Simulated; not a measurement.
# C₂H₄BrFO: one molecule under many settings

Aim: run C₂H₄BrFO under a spread of inputs, and see what each costs and gives.

Method: the settings change from run to run; program: unnamed code, Gaussian basis.

## Step 1: The relaxed structure

The geometry comes from an earlier relaxation with PBE0-D4 in a triple-zeta def2 set; it is a stationary point, not always the lowest conformer.

9 atoms, charge 0, spin multiplicity 1.

Atoms are counted from 1 here; the program's logs count them from 0.

Bond lengths: C1–C2 1.498 Å, C1–H6 1.088 Å, C1–H7 1.088 Å, C1–H8 1.092 Å, C2–O3 1.350 Å, C2–F4 1.363 Å, C2–Br5 1.998 Å, O3–H9 0.965 Å. Angles: C2–C1–H6 109.9°, C2–C1–H7 110.0°, C2–C1–H8 108.0°, H6–C1–H7 109.7°, H6–C1–H8 109.5°, H7–C1–H8 109.7°, C1–C2–O3 110.9°, C1–C2–F4 110.5°, C1–C2–Br5 110.1°, O3–C2–F4 110.3°, O3–C2–Br5 110.3°, F4–C2–Br5 104.7°, C2–O3–H9 109.3°.

## Step 2: rPW86-PBE/def2-SVP

Options: density fitting with def2-universal-jkfit, a point charge of 0.50 e beside it.

The input, in.yaml:

```yaml
crystal:
  periodic: [false, false, false]
  atoms:
    - {symbol: C, position_ang: [-0.945025, 0.222326, 0.400004]}
    - {symbol: C, position_ang: [0.329932, -0.175789, -0.277649]}
    - {symbol: O, position_ang: [1.322350, -0.337395, 0.622516]}
    - {symbol: F, position_ang: [0.151291, -1.320459, -0.994896]}
    - {symbol: Br, position_ang: [0.843186, 1.198227, -1.635000]}
    - {symbol: H, position_ang: [-0.805972, 1.165281, 0.924988]}
    - {symbol: H, position_ang: [-1.740222, 0.325041, -0.335095]}
    - {symbol: H, position_ang: [-1.205356, -0.559205, 1.117182]}
    - {symbol: H, position_ang: [2.138417, -0.564126, 0.160850]}
basis:
  gaussian: {orbitals: def2-SVP, fitting: {mean_field: def2-universal-jkfit}, point_charges: [{charge: 0.50, position_ang: [5.765, 0.871, 0.774]}]}
hamiltonian: {xc: {name: rPW86-PBE}}
```

Started as:

```bash
> dft run in.yaml --threads 4 --pin off --events-out ev --progress --plain --max-ram 10444MiB
```

Standard output:

```text
Functional definition: rPW86-PBE
  name "rPW86-PBE"
  cite "Murray, Lee & Langreth, J. Chem. Theory Comput. 5, 2754 (2009) doi:10.1021/ct900365q"
  cite "Perdew, Burke & Ernzerhof, Phys. Rev. Lett. 77, 3865 (1996) doi:10.1103/PhysRevLett.77.3865"
  parent pbe
  exchange = rpw86_x
  correlation = pbe_c
642 factors; integrals over basis functions are off by at most 2.3e-1 eV
mean field evaluation 1: about -76962.8023 eV, gradient 6.6e1 eV
mean field evaluation 2: about -76943.5071 eV, gradient 1.1e2 eV
mean field evaluation 4: about -76971.3133 eV, gradient 6.4e0 eV
mean field evaluation 8: about -76971.3898 eV, gradient 1.9e-1 eV
mean field evaluation 16: about -76971.3899 eV, gradient 3.3e-5 eV
mean field -76971.38991198 eV, -2828.6464061834 hartree, gradient 3.3e-5 eV, S^2 0.000000; 0 other end points of the search recorded, 0 dependent functions left out
reference -76971.38999397 eV, -2828.6464091963 hartree; 34, 34 occupied and 74, 74 virtual orbitals, 642 factors
Total energy: -76971.38999397 eV, -2828.6464091963 hartree
```

Wall time 1.5 s (4 threads of Intel Xeon Platinum 8488C, shared host); peak memory 0.46 GiB.

## Step 3: B97M-V/aug-pcseg-2

Options: charge +1, multiplicity 2, atoms shaken by 0.08 Å, density fitting with cc-pVTZ-jkfit.

The input, in.yaml:

```yaml
crystal:
  periodic: [false, false, false]
  atoms:
    - {symbol: C, position_ang: [-0.982406, 0.234528, 0.381575]}
    - {symbol: C, position_ang: [0.401522, -0.170797, -0.237279]}
    - {symbol: O, position_ang: [1.241378, -0.219079, 0.602402]}
    - {symbol: F, position_ang: [0.158065, -1.484319, -0.997533]}
    - {symbol: Br, position_ang: [0.763223, 1.208194, -1.610936]}
    - {symbol: H, position_ang: [-0.852876, 1.134728, 1.066415]}
    - {symbol: H, position_ang: [-1.718610, 0.217153, -0.350982]}
    - {symbol: H, position_ang: [-1.186722, -0.622906, 1.174269]}
    - {symbol: H, position_ang: [2.152956, -0.448136, 0.254432]}
basis:
  gaussian: {orbitals: aug-pcseg-2, fitting: {mean_field: cc-pVTZ-jkfit}}
total_charge: 1
magnetization: {spin_polarized: true, initial_magnetization: 1}
hamiltonian: {xc: {name: B97M-V}}
```

Launched as before.

Standard output, shortened:

```text
Functional definition: B97M-V
  name "B97M-V"
  cite "Mardirossian & Head-Gordon, J. Chem. Phys. 142, 074111 (2015) doi:10.1063/1.4907719"
  cite "Becke, J. Chem. Phys. 107, 8554 (1997) doi:10.1063/1.475007"
  cite "Vydrov & Van Voorhis, J. Chem. Phys. 133, 244103 (2010) doi:10.1063/1.3521275"
  # Of w^i u^j: cxij and so on, Table III.
[...]
  gx(w, u) = cx00 + cx01*u + cx02*u^2 + (cx10 + cx11*u)*w
  gss(w, u) = css00 + css02*u^2 + css10*w + (css32*w^3 + css42*w^4)*u^2
  gos(w, u) = cos00 + cos01*u + cos03*u^3 + cos10*w + cos32*w^3*u^2
[...]
      + integral(e_c_pw_mod_opposite_spin*gos(b97_w_opposite, b97_u_opposite)) + vv10(b, c)
643 factors; integrals over basis functions are off by at most 7.6e-1 eV
[...]
mean field -76927.31580491 eV, -2827.0267126229 hartree, gradient 3.1e-6 eV, S^2 0.754311; 8 other end points of the search recorded, 0 dependent functions left out
reference -76927.31588232 eV, -2827.0267154679 hartree; 34, 33 occupied and 301, 302 virtual orbitals, 643 factors
Total energy: -76927.31588232 eV, -2827.0267154679 hartree
```

Run time: 2 min. Hardware: 4 threads of Intel Xeon Platinum 8488C, shared host; peak memory 1.4 GiB.

⟨S²⟩ 0.754.

## Step 4: MP2/x2c-TZVPPall

Options: coordinates scaled by 0.92.

The input, in.yaml:

```yaml
crystal:
  periodic: [false, false, false]
  atoms:
    - {symbol: C, position_ang: [-0.869423, 0.204540, 0.368003]}
    - {symbol: C, position_ang: [0.303537, -0.161726, -0.255437]}
    - {symbol: O, position_ang: [1.216562, -0.310404, 0.572715]}
    - {symbol: F, position_ang: [0.139188, -1.214822, -0.915304]}
    - {symbol: Br, position_ang: [0.775731, 1.102369, -1.504200]}
    - {symbol: H, position_ang: [-0.741494, 1.072059, 0.850989]}
    - {symbol: H, position_ang: [-1.601005, 0.299038, -0.308288]}
    - {symbol: H, position_ang: [-1.108928, -0.514469, 1.027807]}
    - {symbol: H, position_ang: [1.967344, -0.518996, 0.147982]}
basis:
  gaussian: {orbitals: x2c-TZVPPall}
hamiltonian: {xc: {name: HF}}
correlation: {method: mp2}
output: {forces: true}
```

Same command.

Standard output, shortened:

```text
Functional definition: HF
  name "HF"
  cite "Fock, Z. Phys. 61, 126 (1930) doi:10.1007/BF01340294"
  parent pbe
[...]
1425 factors; integrals over basis functions are off by at most 8.6e-4 eV
[...]
mean field -77743.85042018 eV, -2857.0338062671 hartree, gradient 3.1e-6 eV, S^2 0.000000; 0 other end points of the search recorded, 0 dependent functions left out
13 core orbitals not correlated: weight in the atoms' cores, before any rotation towards them, 1.000 or more for the frozen orbitals, at most 0.000 for the correlated occupied ones
reference -77743.85042018 eV, -2857.0338062671 hartree; 21, 21 occupied and 194, 194 virtual orbitals, 1425 factors
second order -30.00932420 eV of doubles, -0.00000000 eV of singles
[...]
Total energy: -77773.85974437 eV, -2858.1366285902 hartree
Relativity: scalar
Atom 0 at    -0.869423     0.204540     0.368003 Å, force    -1.727939     0.694267     0.878887 eV/Å
Atom 1 at     0.303537    -0.161726    -0.255437 Å, force    -1.104748     2.562950    -1.799349 eV/Å
Atom 2 at     1.216562    -0.310404     0.572715 Å, force     1.905887     0.248089     7.689369 eV/Å
Atom 3 at     0.139188    -1.214822    -0.915304 Å, force    -1.169604    -6.288553    -3.854184 eV/Å
Atom 4 at     0.775731     1.102369    -1.504200 Å, force     1.025138     2.973232    -2.762938 eV/Å
Atom 5 at    -0.741494     1.072059     0.850989 Å, force     0.300293     3.204056     1.855227 eV/Å
Atom 6 at    -1.601005     0.299038    -0.308288 Å, force    -2.828266     0.389502    -2.389933 eV/Å
Atom 7 at    -1.108928    -0.514469     1.027807 Å, force    -0.949716    -2.575873     2.430756 eV/Å
Atom 8 at     1.967344    -0.518996     0.147982 Å, force     4.548956    -1.207670    -2.047835 eV/Å
Dipole moment:    -0.007365    -0.077604     0.188338 e Å
```

It took 7 s on 4 threads of Intel Xeon Platinum 8488C, shared host; peak memory 0.72 GiB.

Largest force 7.926 eV/Å, dipole 0.98 D.

## Step 5: B2PLYP/def2-TZVPP

Options: multiplicity 3, atoms shaken by 0.15 Å, a grid of angular degree 23.

The input, in.yaml:

```yaml
crystal:
  periodic: [false, false, false]
  atoms:
    - {symbol: C, position_ang: [-0.946938, 0.318615, 0.390032]}
    - {symbol: C, position_ang: [0.379098, -0.204951, -0.274155]}
    - {symbol: O, position_ang: [1.501046, -0.343596, 0.574268]}
    - {symbol: F, position_ang: [0.384182, -1.313460, -1.001792]}
    - {symbol: Br, position_ang: [0.871253, 0.903211, -1.430658]}
    - {symbol: H, position_ang: [-0.809981, 1.056593, 1.136043]}
    - {symbol: H, position_ang: [-1.696054, 0.365217, -0.176146]}
    - {symbol: H, position_ang: [-1.219599, -0.585865, 1.050441]}
    - {symbol: H, position_ang: [2.116488, -0.633298, 0.231659]}
basis:
  gaussian: {orbitals: def2-TZVPP, final_grid: {core_spheres: 8, valence_spheres: 7, degree: 23}}
magnetization: {spin_polarized: true, initial_magnetization: 2}
hamiltonian: {xc: {name: B2PLYP}}
output: {forces: true}
```

Same command.

Standard output, shortened:

```text
Functional definition: B2PLYP
  name "B2PLYP"
  cite "Grimme, J. Chem. Phys. 124, 034108 (2006) doi:10.1063/1.2148954"
  cite "Becke, Phys. Rev. A 38, 3098 (1988) doi:10.1103/PhysRevA.38.3098"
  cite "Lee, Yang & Parr, Phys. Rev. B 37, 785 (1988) doi:10.1103/PhysRevB.37.785"
[...]
1432 factors; integrals over basis functions are off by at most 1.0e-3 eV
[...]
mean field -76916.14713151 eV, -2826.6162714460 hartree, gradient 2.4e-6 eV, S^2 2.007550; 4 other end points of the search recorded, 0 dependent functions left out
13 core orbitals not correlated: weight in the atoms' cores, before any rotation towards them, 1.000 or more for the frozen orbitals, at most 0.000 for the correlated occupied ones
reference -76916.14726788 eV, -2826.6162764575 hartree; 22, 20 occupied and 193, 195 virtual orbitals, 1432 factors
second order -35.56246380 eV of doubles, -0.00000000 eV of singles
[...]
Total energy: -76925.74913311 eV, -2826.9691384962 hartree
Atom 0 at    -0.946938     0.318615     0.390032 Å, force     6.302311    -5.784926     6.109402 eV/Å
Atom 1 at     0.379098    -0.204951    -0.274155 Å, force    -3.426759    -5.853618     9.074821 eV/Å
Atom 2 at     1.501046    -0.343596     0.574268 Å, force   -18.427514     9.228639    11.256142 eV/Å
Atom 3 at     0.384182    -1.313460    -1.001792 Å, force    -1.852192    -3.406786    -0.446321 eV/Å
Atom 4 at     0.871253     0.903211    -1.430658 Å, force     4.914664    10.744406    -9.749927 eV/Å
Atom 5 at    -0.809981     1.056593     1.136043 Å, force     0.453386     1.259265    -0.027892 eV/Å
Atom 6 at    -1.696054     0.365217    -0.176146 Å, force    -5.639217     1.145644    -5.128071 eV/Å
Atom 7 at    -1.219599    -0.585865     1.050441 Å, force     0.161712     1.059370    -0.670836 eV/Å
Atom 8 at     2.116488    -0.633298     0.231659 Å, force    17.513609    -8.391993   -10.417317 eV/Å
Dipole moment:    -0.141822    -0.021074     0.194774 e Å
```

It took 36 s on 4 threads of Intel Xeon Platinum 8488C, shared host; peak memory 1.2 GiB.

Largest force 23.483 eV/Å, dipole 1.16 D, ⟨S²⟩ 2.008.

## Step 6: MP2/cc-pVTZ-DK

Options: atoms shaken by 0.08 Å.

The input, in.yaml:

```yaml
crystal:
  periodic: [false, false, false]
  atoms:
    - {symbol: C, position_ang: [-0.960831, 0.215724, 0.362434]}
    - {symbol: C, position_ang: [0.312457, -0.166281, -0.250993]}
    - {symbol: O, position_ang: [1.362917, -0.386757, 0.608222]}
    - {symbol: F, position_ang: [0.005780, -1.278258, -1.038114]}
    - {symbol: Br, position_ang: [0.805737, 1.223164, -1.720996]}
    - {symbol: H, position_ang: [-0.727522, 1.210133, 0.929926]}
    - {symbol: H, position_ang: [-1.831561, 0.438169, -0.330889]}
    - {symbol: H, position_ang: [-1.132324, -0.479293, 1.093580]}
    - {symbol: H, position_ang: [2.165848, -0.502522, 0.087284]}
basis:
  gaussian: {orbitals: cc-pVTZ-DK}
hamiltonian: {xc: {name: HF}}
correlation: {method: mp2}
output: {forces: true}
```

Same command.

Standard output, shortened:

```text
Functional definition: HF
  name "HF"
  cite "Fock, Z. Phys. 61, 126 (1930) doi:10.1007/BF01340294"
  parent pbe
[...]
1317 factors; integrals over basis functions are off by at most 8.7e-4 eV
[...]
mean field -77744.60507187 eV, -2857.0615392052 hartree, gradient 1.8e-6 eV, S^2 0.000000; 0 other end points of the search recorded, 0 dependent functions left out
13 core orbitals not correlated: weight in the atoms' cores, before any rotation towards them, 1.000 or more for the frozen orbitals, at most 0.000 for the correlated occupied ones
reference -77744.60507187 eV, -2857.0615392052 hartree; 21, 21 occupied and 185, 185 virtual orbitals, 1317 factors
second order -29.04601639 eV of doubles, -0.00000000 eV of singles
[...]
Total energy: -77773.65108826 eV, -2858.1289606196 hartree
Relativity: scalar
Atom 0 at    -0.960831     0.215724     0.362434 Å, force     0.094627     5.028498     0.216039 eV/Å
Atom 1 at     0.312457    -0.166281    -0.250993 Å, force     0.595162    -0.409472    -2.606241 eV/Å
Atom 2 at     1.362917    -0.386757     0.608222 Å, force    -1.377469     0.293502    -0.578685 eV/Å
Atom 3 at     0.005780    -1.278258    -1.038114 Å, force     0.911410     0.139223     0.559296 eV/Å
Atom 4 at     0.805737     1.223164    -1.720996 Å, force    -0.052579    -0.655996     1.009265 eV/Å
Atom 5 at    -0.727522     1.210133     0.929926 Å, force    -0.653356    -1.695665    -0.949882 eV/Å
Atom 6 at    -1.831561     0.438169    -0.330889 Å, force     1.511122    -0.737837     0.760905 eV/Å
Atom 7 at    -1.132324    -0.479293     1.093580 Å, force    -1.003983    -1.922947     1.746931 eV/Å
Atom 8 at     2.165848    -0.502522     0.087284 Å, force    -0.024935    -0.039307    -0.157627 eV/Å
Dipole moment:    -0.011003    -0.027474     0.281960 e Å
```

It took 6 s on 4 threads of Intel Xeon Platinum 8488C, shared host; peak memory 0.67 GiB.

Largest force 5.034 eV/Å, dipole 1.36 D.

(Part 1 of 2 ends here.)
